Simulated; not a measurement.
# Ge6Mo: one candidate of a structure search, part 2 of 2

The task: take a trial cell of Ge6Mo to zero force and stress.

DFT PBE, scalar-relativistic, plane waves, PAW. Earlier steps stand in the parts before.

### 4 Final relaxation

The end of the coarse run is made exact in the group found at a tolerance of 0.06 Å and reduced to its primitive cell.

The input, input.yaml:

```yaml
crystal:
  lattice:
    - [-3.5812140869, 3.5812140869, 3.5812140869]
    - [3.5812140869, -3.5812140869, 3.5812140869]
    - [3.5812140869, 3.5812140869, -3.5812140869]
  atoms:
    - { symbol: Ge, position: [0.0, 0.3402730427, 0.3402730427] }
    - { symbol: Ge, position: [0.0, 0.6597269573, 0.6597269573] }
    - { symbol: Ge, position: [0.3402730427, 0.0, 0.3402730427] }
    - { symbol: Ge, position: [0.6597269573, 0.0, 0.6597269573] }
    - { symbol: Ge, position: [0.3402730427, 0.3402730427, 0.0] }
    - { symbol: Ge, position: [0.6597269573, 0.6597269573, 0.0] }
    - { symbol: Mo, position: [0.0, 0.0, 0.0] }
basis:
  ecutwfc: 420
kpoints:
  mp_grid: { grid: [8, 8, 8] }
hamiltonian:
  xc: pbe
scf:
  occupations: { method: gaussian, width: 0.1 }
output:
  forces: true
  stress: true
  eigenvalues: true
relax:
  adjacent_minimum: "off"
  f_tol: 0.01
  max_steps: 80
  cell: { stress_tol: 0.05 }
```

Run with:

```bash
> dft run input.yaml --threads 1 --pin off --max-ram 2048MiB --backend cpu --events-out ev --progress --plain --runs-dir out
```

Output:

```text
Warning: RAYON_NUM_THREADS=1 ignored (pool sized by the plan → 1); use --threads N
Engine: dft, aarch64-unknown-linux-gnu
Pseudopotentials: kind: paw
Pseudopotential: Ge, paw, valence charge 14, recommended cutoff 420 eV (normal), Ge.paw
Pseudopotential: Mo, paw, valence charge 14, recommended cutoff 420 eV (normal), Mo.paw
Functional definition: PBE
  parameter kappa = 0.804
  parameter beta = 0.06672455060314922
  exchange = pbe_x(kappa = kappa, mu = beta*pi^2/3)
  correlation = pbe_c(beta = beta)
Crystal: 7 atoms, lattice volume = 183.718 Å³
Basis set: ecut = 420 eV, 3559 PW (Γ), exchange–correlation on 90×90×90 points (8 copies of the dense FFT grid, shifted against one another)
Bands: 59, of which v1, the nominal top of the filled ones, is band 49 counted from 1 (48 counted from 0)
Symmetry: 48 space group operations
Space group: Im-3m (ITA 229), of the structure as read, at distance tolerance 5.7e-5 Å
k-points: 29 of 512
Non-local potential: Ge, projectors of the file, l = 0: 2, l = 1: 2, l = 2: 3, l = 3: 1
Non-local potential: Mo, projectors of the file, l = 0: 3, l = 1: 2, l = 2: 2, l = 3: 1
PAW form: soft (Blöchl's): semilocal exchange-correlation on the pseudo side does not see the compensation charge
PAW one-centre angular grid: Ge, 590 points (default); XC on 64 Gauss nodes
PAW one-centre angular grid: Mo, 590 points (default); XC on 64 Gauss nodes
Initial density: superposition of atomic densities (neutral atoms: chi_scale 0, normalization atom), corrected by the library's trained network
Initial wavefunctions: pseudopotential atomic-orbital guess
Functional: x = pbe(κ = 0.804, μ = 0.2195149727645171), c = pbe(β = 0.06672455060314922)
SCF iter   1: F=—  HF=-30721.023449 eV  |F-HF|=—  |Δ(HF+E_count)|=         —  Δρ=7.62e-3  dr2=2.32e-1  ethr=1.77e-3  ⟨swp⟩=6.4  Hψ=5815  notcnv=0
preconditioner: auto → LDOS  [insulator: Δε(μ)=0.122 eV  Ē_g=20.110 eV  σ=0.100 eV  W_gap=0.57  n_scr=42 (ndim 8)  ℏωp=26.0 eV  f_vac=0.030  D(μ)=3.33/eV (n_scr^D=18)  ε∞_Penn≈2.7  β→1.0]
SCF iter   2: F=—  HF=-30721.017087 eV  |F-HF|=—  |Δ(HF+E_count)|=   6.36e-3  Δρ=4.95e-3  dr2=1.16e-1  ethr=2.37e-4  ⟨swp⟩=2.1  Hψ=2412  notcnv=0  defer=61
SCF iter   3: F=—  HF=-30721.005563 eV  |F-HF|=—  |Δ(HF+E_count)|=   1.15e-2  Δρ=5.42e-4  dr2=7.58e-4  ethr=1.19e-4  ⟨swp⟩=2.0  Hψ=1860  notcnv=0  defer=61
SCF iter   4: F=—  HF=-30721.005698 eV  |F-HF|=—  |Δ(HF+E_count)|=   1.35e-4  Δρ=2.26e-4  dr2=9.18e-5  ethr=7.73e-7  ⟨swp⟩=2.0  Hψ=3019  notcnv=0  defer=61
SCF iter   5: F=—  HF=-30721.005733 eV  |F-HF|=—  |Δ(HF+E_count)|=   3.54e-5  Δρ=5.21e-5  dr2=7.30e-6  ethr=9.37e-8  ⟨swp⟩=2.0  Hψ=2999  notcnv=0  defer=12
SCF iter   6: F=—  HF=-30721.005734 eV  |F-HF|=—  |Δ(HF+E_count)|=   8.75e-7  Δρ=1.63e-5  dr2=5.65e-7  ethr=7.45e-9  ⟨swp⟩=2.0  Hψ=2926  notcnv=0  defer=12
SCF iter   7: F=-30721.005734 eV  HF=-30721.005734 eV  |F-HF|=5.79e-8  |Δ(HF+E_count)|=   1.26e-7  Δρ=4.71e-6  dr2=2.40e-8  ethr=1.02e-10  ⟨swp⟩=9.2  Hψ=7136  notcnv=0
SCF 1 converged in 7 iterations: F = -30721.005734 eV  dr2 = 2.40e-8
relax step   1: F+E_penalty+E_count = -30721.00573427 eV  Δ(F+E_penalty+E_count) = +0.000e0 eV  max|allowed force component| = 6.870e-2 eV/Å  Δτ_max = 0.0000 Å  P = +0.210 GPa  Ω = 183.718 Å³  (7 SCF iters, dr2 threshold 1.00e-7 eV, accepted)
Crystal: 7 atoms, lattice volume = 184.282 Å³
Initial density: handed on by an earlier stage of this run
Initial wavefunctions: those handed on with the density
iter 1 solved again at ethr=9.06e-8 eV; its pass at ethr=3.10e-3 eV (dr2=8.88e-5 eV) is discarded
SCF iter   1: F=—  HF=-30721.006465 eV  |F-HF|=—  |Δ(HF+E_count)|=         —  Δρ=2.09e-4  dr2=8.58e-5  ethr=9.06e-8  ⟨swp⟩=2.0  Hψ=7024  notcnv=0
preconditioner: auto → LDOS  [metal: Δε(μ)=0.084 eV  Ē_g=20.165 eV  σ=0.100 eV  W_gap=0.42  n_scr=42 (ndim 8)  ℏωp=25.9 eV  f_vac=0.029  D(μ)=3.86/eV (n_scr^D=18)  β→1.0]
SCF iter   2: F=—  HF=-30721.006440 eV  |F-HF|=—  |Δ(HF+E_count)|=   2.50e-5  Δρ=6.09e-5  dr2=7.01e-6  ethr=8.75e-8  ⟨swp⟩=2.0  Hψ=2973  notcnv=0
SCF iter   3: F=—  HF=-30721.006441 eV  |F-HF|=—  |Δ(HF+E_count)|=   1.01e-6  Δρ=3.10e-5  dr2=2.60e-6  ethr=7.15e-9  ⟨swp⟩=2.0  Hψ=3141  notcnv=0
SCF iter   4: F=-30721.006440 eV  HF=-30721.006440 eV  |F-HF|=1.26e-7  |Δ(HF+E_count)|=   3.27e-7  Δρ=9.19e-6  dr2=2.09e-7  ethr=3.01e-10  ⟨swp⟩=2.7  Hψ=6553  notcnv=0
SCF 2 converged in 4 iterations: F = -30721.006440 eV  dr2 = 2.09e-7
relax step   2: F+E_penalty+E_count = -30721.00644030 eV  Δ(F+E_penalty+E_count) = -7.060e-4 eV  max|allowed force component| = 1.176e-2 eV/Å  Δτ_max = 0.0016 Å  P = +0.023 GPa  Ω = 184.282 Å³  energy of the carried Pulay correction = -8.245e-5 eV  (4 SCF iters, dr2 threshold 2.95e-7 eV, accepted)
Crystal: 7 atoms, lattice volume = 184.343 Å³
iter 1 solved again at ethr=1.01e-8 eV; its pass at ethr=3.10e-3 eV (dr2=9.88e-6 eV) is discarded
SCF iter   1: F=—  HF=-30721.006392 eV  |F-HF|=—  |Δ(HF+E_count)|=         —  Δρ=5.62e-5  dr2=9.96e-6  ethr=1.01e-8  ⟨swp⟩=2.2  Hψ=6583  notcnv=0
preconditioner: auto → LDOS  [metal: Δε(μ)=0.083 eV  Ē_g=20.165 eV  σ=0.100 eV  W_gap=0.42  n_scr=42 (ndim 8)  ℏωp=25.9 eV  f_vac=0.028  D(μ)=3.87/eV (n_scr^D=18)  β→1.0]
SCF iter   2: F=—  HF=-30721.006387 eV  |F-HF|=—  |Δ(HF+E_count)|=   5.56e-6  Δρ=2.68e-5  dr2=2.41e-6  ethr=1.01e-8  ⟨swp⟩=2.0  Hψ=3095  notcnv=0
SCF iter   3: F=—  HF=-30721.006448 eV  |F-HF|=—  |Δ(HF+E_count)|=   6.08e-5  Δρ=6.63e-6  dr2=1.27e-7  ethr=2.46e-9  ⟨swp⟩=2.0  Hψ=3112  notcnv=0
SCF iter   4: F=-30721.006448 eV  HF=-30721.006448 eV  |F-HF|=3.42e-10  |Δ(HF+E_count)|=   7.27e-9  Δρ=1.32e-6  dr2=4.85e-9  ethr=8.81e-12  ⟨swp⟩=3.0  Hψ=6621  notcnv=0
SCF 3 converged in 4 iterations: F = -30721.006448 eV  dr2 = 4.85e-9
relax step   3: F+E_penalty+E_count = -30721.00644761 eV  Δ(F+E_penalty+E_count) = -7.302e-6 eV  max|allowed force component| = 1.059e-3 eV/Å  Δτ_max = 0.0004 Å  P = +0.003 GPa  Ω = 184.343 Å³  energy of the carried Pulay correction = -9.129e-5 eV  (4 SCF iters, dr2 threshold 8.64e-9 eV, accepted)
Initial wavefunctions: pseudopotential atomic-orbital guess (no wavefunctions were taken with the density)
iter 1 solved again at ethr=2.08e-7 eV; its pass at ethr=3.10e-3 eV (dr2=2.04e-4 eV) is discarded
SCF iter   1: F=—  HF=-30720.999266 eV  |F-HF|=—  |Δ(HF+E_count)|=         —  Δρ=4.54e-4  dr2=1.03e-5  ethr=2.08e-7  ⟨swp⟩=3.0  Hψ=9607  notcnv=0
preconditioner: auto → LDOS  [metal: Δε(μ)=0.083 eV  Ē_g=20.166 eV  σ=0.100 eV  W_gap=0.41  n_scr=42 (ndim 8)  ℏωp=25.9 eV  f_vac=0.028  D(μ)=3.87/eV (n_scr^D=18)  β→1.0]
SCF iter   2: F=—  HF=-30721.006462 eV  |F-HF|=—  |Δ(HF+E_count)|=   7.20e-3  Δρ=2.64e-5  dr2=3.86e-6  ethr=1.05e-8  ⟨swp⟩=2.0  Hψ=2161  notcnv=0
SCF iter   3: F=—  HF=-30721.006525 eV  |F-HF|=—  |Δ(HF+E_count)|=   6.27e-5  Δρ=9.36e-6  dr2=1.53e-7  ethr=3.94e-9  ⟨swp⟩=2.0  Hψ=2025  notcnv=0
SCF iter   4: F=—  HF=-30721.006526 eV  |F-HF|=—  |Δ(HF+E_count)|=   8.58e-7  Δρ=4.32e-6  dr2=4.58e-8  ethr=1.56e-10  ⟨swp⟩=2.0  Hψ=3142  notcnv=0
SCF iter   5: F=—  HF=-30721.006526 eV  |F-HF|=—  |Δ(HF+E_count)|=   6.61e-9  Δρ=1.80e-6  dr2=8.59e-9  ethr=4.67e-11  ⟨swp⟩=2.0  Hψ=3136  notcnv=0
SCF iter   6: F=—  HF=-30721.006526 eV  |F-HF|=—  |Δ(HF+E_count)|=   2.93e-9  Δρ=4.49e-7  dr2=4.49e-10  ethr=8.76e-12  ⟨swp⟩=2.0  Hψ=3002  notcnv=0
SCF iter   7: F=-30721.006526 eV  HF=-30721.006526 eV  |F-HF|=1.09e-11  |Δ(HF+E_count)|=  1.09e-11  Δρ=9.82e-8  dr2=1.75e-11  ethr=1.00e-12  ⟨swp⟩=4.3  Hψ=6132  notcnv=0
SCF 4 converged in 7 iterations: F = -30721.006526 eV  dr2 = 1.75e-11
relax step   4: F+E_penalty+E_count = -30721.00652598 eV  Δ(F+E_penalty+E_count) = -7.838e-5 eV  max|allowed force component| = 1.071e-3 eV/Å  Δτ_max = 0.0000 Å  P = +0.003 GPa  Ω = 184.343 Å³  stress off target by 3.30e-3 GPa  SCF on the basis re-selected at this cell (its energy is not comparable with the rows above)  (7 SCF iters)
basis re-selected at this cell: Δ(F+E_penalty+E_count) = -7.838e-5 eV, ΔP = -0.000 GPa vs the last step (what re-selecting the basis moved, of the pressure what is left beyond the Pulay correction that the steps carried, after the strain that the cell walked since its last selection, with what the two solves' SCF thresholds leave and, on support functions, any second-order correction that the steps lacked; it is no measure of the basis error at this ecutwfc). This SCF's stress stands 3.30e-3 GPa from its target on what of the cell is left free (relax.cell.stress_tol is 5.00e-2 GPa) and its largest allowed force component is 1.07e-3 eV/Å (relax.f_tol is 1.00e-2 eV/Å): within both
SCF converged after 7 iterations
Free energy (F): -30721.006526 eV
Harris-Foulkes:  -30721.006526 eV  (|F-HF|=1.09e-11)
Internal energy: -30720.987166 eV  (E = F + TS)
E sigma→0 (E₀):  -30720.996846 eV
Entropy (-TS):   -0.019360 eV (-2.766 meV/atom)
Fermi energy:    7.326421 eV
--- Per-component energies (eV) ---
  E_band       = -1246.404272
  E_kinetic    = 1099.036426
  E_local      = -17120.568466  (includes V_loc(G=0)·N_el)
  E_nonlocal   = 2641.225678
  E_hartree    = 7368.194849
  E_xc         = -630.919923
  E_vxc        = -607.891174  (∫ρ·V_xc dr)
  E_paw        = -15306.001948  (= ΣΔE_a)
  E_vpaw       = -1994.598191  (= ΣTr[D̂ρ^β])
  E_aug_tail   = 0.001798  (compensation charges beyond the density's cutoff)
  E_ewald      = -8771.955580
  E_smearing   = -0.019360  (= −TS)
  E_closure    = 0.000000  (closes the sum)
  Σ components = -30721.006526   (vs F -30721.006526, Δ=0.00e0)
--- Forces (eV/Å), atoms counted from 1 ---
  atom   1  Ge     0.00107132    -0.00000000    -0.00000000
  atom   2  Ge    -0.00107132     0.00000000    -0.00000000
  atom   3  Ge     0.00000000     0.00107132    -0.00000000
  atom   4  Ge     0.00000000    -0.00107132     0.00000000
  atom   5  Ge     0.00000000     0.00000000     0.00107132
  atom   6  Ge    -0.00000000    -0.00000000    -0.00107132
  atom   7  Mo    -0.00000000     0.00000000    -0.00000000
  max |Σ_I F_I| component: 1.93e-17 eV/Å
--- Stress (GPa, compression-positive) ---
        0.003298      -0.000000       0.000000
       -0.000000       0.003298       0.000000
       -0.000000      -0.000000       0.003298
  P = ⅓ Tr σ = 0.0033 GPa (0.033 kbar)
--- Band table (eV; the first three rows and the last of 29) ---
  k-point 0: bands = ["-53.4421", "-27.6585", "-27.6585", "-27.6585", "-17.7400", "-17.7400", "-17.7392", "-17.5985", "-17.5985", "-17.5946", "-17.5946", "-17.5946", "-17.5891", "-17.5891", "-17.5891", "-17.5862", "-17.5862", "-17.5862", "-17.5837", "-17.5760", "-17.5745", "-17.5745", "-17.5728", "-17.5728", "-17.5728", "-17.4466", "-17.4466", "-17.4466", "-17.4249", "-17.4249", "-17.4249", "-17.3368", "-17.3368", "-17.3368", "-3.7798", "-1.8948", "-1.8948", "1.0028", "1.0028", "1.0028", "2.8586", "3.9556", "3.9556", "4.6962", "4.6962", "4.6962", "5.0671", "5.0671", "5.0671", "8.0758", "8.0758", "8.0758", "9.3472", "9.3472", "9.3472", "11.9484", "11.9484", "11.9484", "11.9758"]
  k-point 1: bands = ["-53.4421", "-27.6586", "-27.6586", "-27.6585", "-17.7397", "-17.7366", "-17.7362", "-17.5989", "-17.5985", "-17.5950", "-17.5947", "-17.5944", "-17.5894", "-17.5893", "-17.5886", "-17.5868", "-17.5864", "-17.5855", "-17.5843", "-17.5757", "-17.5748", "-17.5745", "-17.5734", "-17.5730", "-17.5724", "-17.4457", "-17.4455", "-17.4446", "-17.4262", "-17.4257", "-17.4255", "-17.3402", "-17.3400", "-17.3368", "-3.7087", "-1.9458", "-1.9072", "0.6469", "0.9620", "0.9790", "3.2077", "4.0159", "4.1041", "4.3227", "4.4023", "4.7757", "5.1900", "5.5528", "5.6263", "7.7680", "7.9790", "8.0700", "9.3495", "9.4177", "9.4672", "11.4016", "11.6013", "11.7889", "11.9042"]
  k-point 2: bands = ["-53.4421", "-27.6587", "-27.6587", "-27.6585", "-17.7397", "-17.7283", "-17.7283", "-17.5996", "-17.5980", "-17.5957", "-17.5955", "-17.5939", "-17.5918", "-17.5900", "-17.5889", "-17.5870", "-17.5858", "-17.5857", "-17.5822", "-17.5754", "-17.5752", "-17.5749", "-17.5743", "-17.5735", "-17.5716", "-17.4430", "-17.4424", "-17.4399", "-17.4292", "-17.4277", "-17.4272", "-17.3484", "-17.3478", "-17.3368", "-3.5013", "-2.1076", "-1.9368", "0.0551", "0.8734", "0.9243", "3.5571", "3.9443", "4.2470", "4.4156", "4.4703", "4.9694", "5.5638", "6.2402", "6.3598", "7.4071", "7.7439", "8.1105", "9.3484", "9.4865", "9.7301", "10.0831", "10.9364", "10.9600", "11.1442"]
  k-point 28: bands = ["-53.4421", "-27.6585", "-27.6585", "-27.6585", "-17.7406", "-17.7406", "-17.7378", "-17.5950", "-17.5950", "-17.5944", "-17.5944", "-17.5944", "-17.5911", "-17.5895", "-17.5895", "-17.5895", "-17.5880", "-17.5880", "-17.5880", "-17.5815", "-17.5720", "-17.5720", "-17.5705", "-17.5705", "-17.5705", "-17.4465", "-17.4465", "-17.4465", "-17.4249", "-17.4249", "-17.4249", "-17.3369", "-17.3369", "-17.3369", "-2.6200", "-2.6200", "-2.5145", "0.5878", "0.5878", "0.5878", "3.1626", "3.9491", "3.9491", "5.1656", "5.1656", "5.1656", "5.2607", "5.2607", "5.2607", "8.9379", "8.9379", "8.9379", "10.0782", "10.0782", "10.0782", "11.2361", "11.2361", "11.2361", "12.2596"]
--- Relaxed structure (3 steps of the walk, 3 accepted, 1 SCFs on fresh bases) ---
  F+E_penalty+E_count = -30721.00652598 eV   max|allowed force component| = 1.071e-3 eV/Å   (the final SCF, on the basis selected at the relaxed cell)
  cell:  # Å, volume = 184.3430 Å³
    - [-3.585272984602218, 3.585272984602218, 3.585272984602218]
    - [3.585272984602218, -3.585272984602218, 3.585272984602218]
    - [3.585272984602218, 3.585272984602218, -3.585272984602218]
  atoms:
    - { symbol: Ge, position: [1.2974875632877412e-20, 0.34000342003917006, 0.34000342003917006] }
    - { symbol: Ge, position: [1.2974875632877273e-20, 0.6599965799608299, 0.6599965799608299] }
    - { symbol: Ge, position: [0.34000342003917006, 4.3249585442924315e-21, 0.34000342003917006] }
    - { symbol: Ge, position: [0.6599965799608299, 4.324958544292495e-21, 0.6599965799608299] }
    - { symbol: Ge, position: [0.34000342003917006, 0.34000342003917006, 4.324958544292428e-21] }
    - { symbol: Ge, position: [0.6599965799608299, 0.6599965799608299, 4.3249585442924345e-21] }
    - { symbol: Mo, position: [1.2974875632877347e-20, 4.3249585442925135e-21, 4.324958544292527e-21] }
```

It took 2 min on 1 thread of Arm Neoverse N1, shared host; peak memory 0.58 GiB.

The steps of the relaxation:

| step | E - E(step 1) (eV/cell) | largest force component (eV/Å) | pressure (GPa) | volume (Å³) |
| --- | --- | --- | --- | --- |
| 1 | 0.0000 | 0.0687 | 0.21 | 183.72 |
| 2 | -0.0007 | 0.0118 | 0.02 | 184.28 |
| 3 | -0.0007 | 0.0011 | 0.00 | 184.34 |
| 4 | -0.0008 | 0.0011 | 0.00 | 184.34 |

Step 1 is the start. Step 4 repeats the geometry before it on a plane-wave basis chosen anew for that cell, so its energy need not be comparable with the rows above.

Lengths and angles in the start's conventional setting:

|  | before | after | change |
| --- | --- | --- | --- |
| a (Å) | 7.162 | 7.171 | +0.1 % |
| b (Å) | 7.162 | 7.171 | +0.1 % |
| c (Å) | 7.162 | 7.171 | +0.1 % |
| volume (Å³/atom) | 26.25 | 26.33 | +0.3 % |
| shortest distance (Å) | 2.288 | 2.295 | +0.3 % |
| space group (0.01 Å) | Im-3m | Im-3m | same |

The run keeps the 48 symmetry operations of the start, so it could not have lowered the symmetry.

### 5 What came out

This closing draws on all 2 parts. Changes of volume or cell count from the first structure of part 1.

```
                              quantity                                                                      value
symmetry at the end (tolerance 0.05 Å)                                                space group Im-3m (No. 229)
                     conventional cell  a = 7.171 Å, b = 7.171 Å, c = 7.171 Å, α = 90.00°, β = 90.00°, γ = 90.00°
                                volume                                                              26.33 Å³/atom
              energy over the elements                                                              +0.70 eV/atom
                       gap on the mesh                                                               none (metal)
```

**Reading.** The space group Im-3m (No. 229) is kept, and the volume per atom grows by 3.4 % from the first guess. With a positive formation energy it can't be a ground state. No finished test with a distortion of lower symmetry is shown, so the end may be a saddle point.
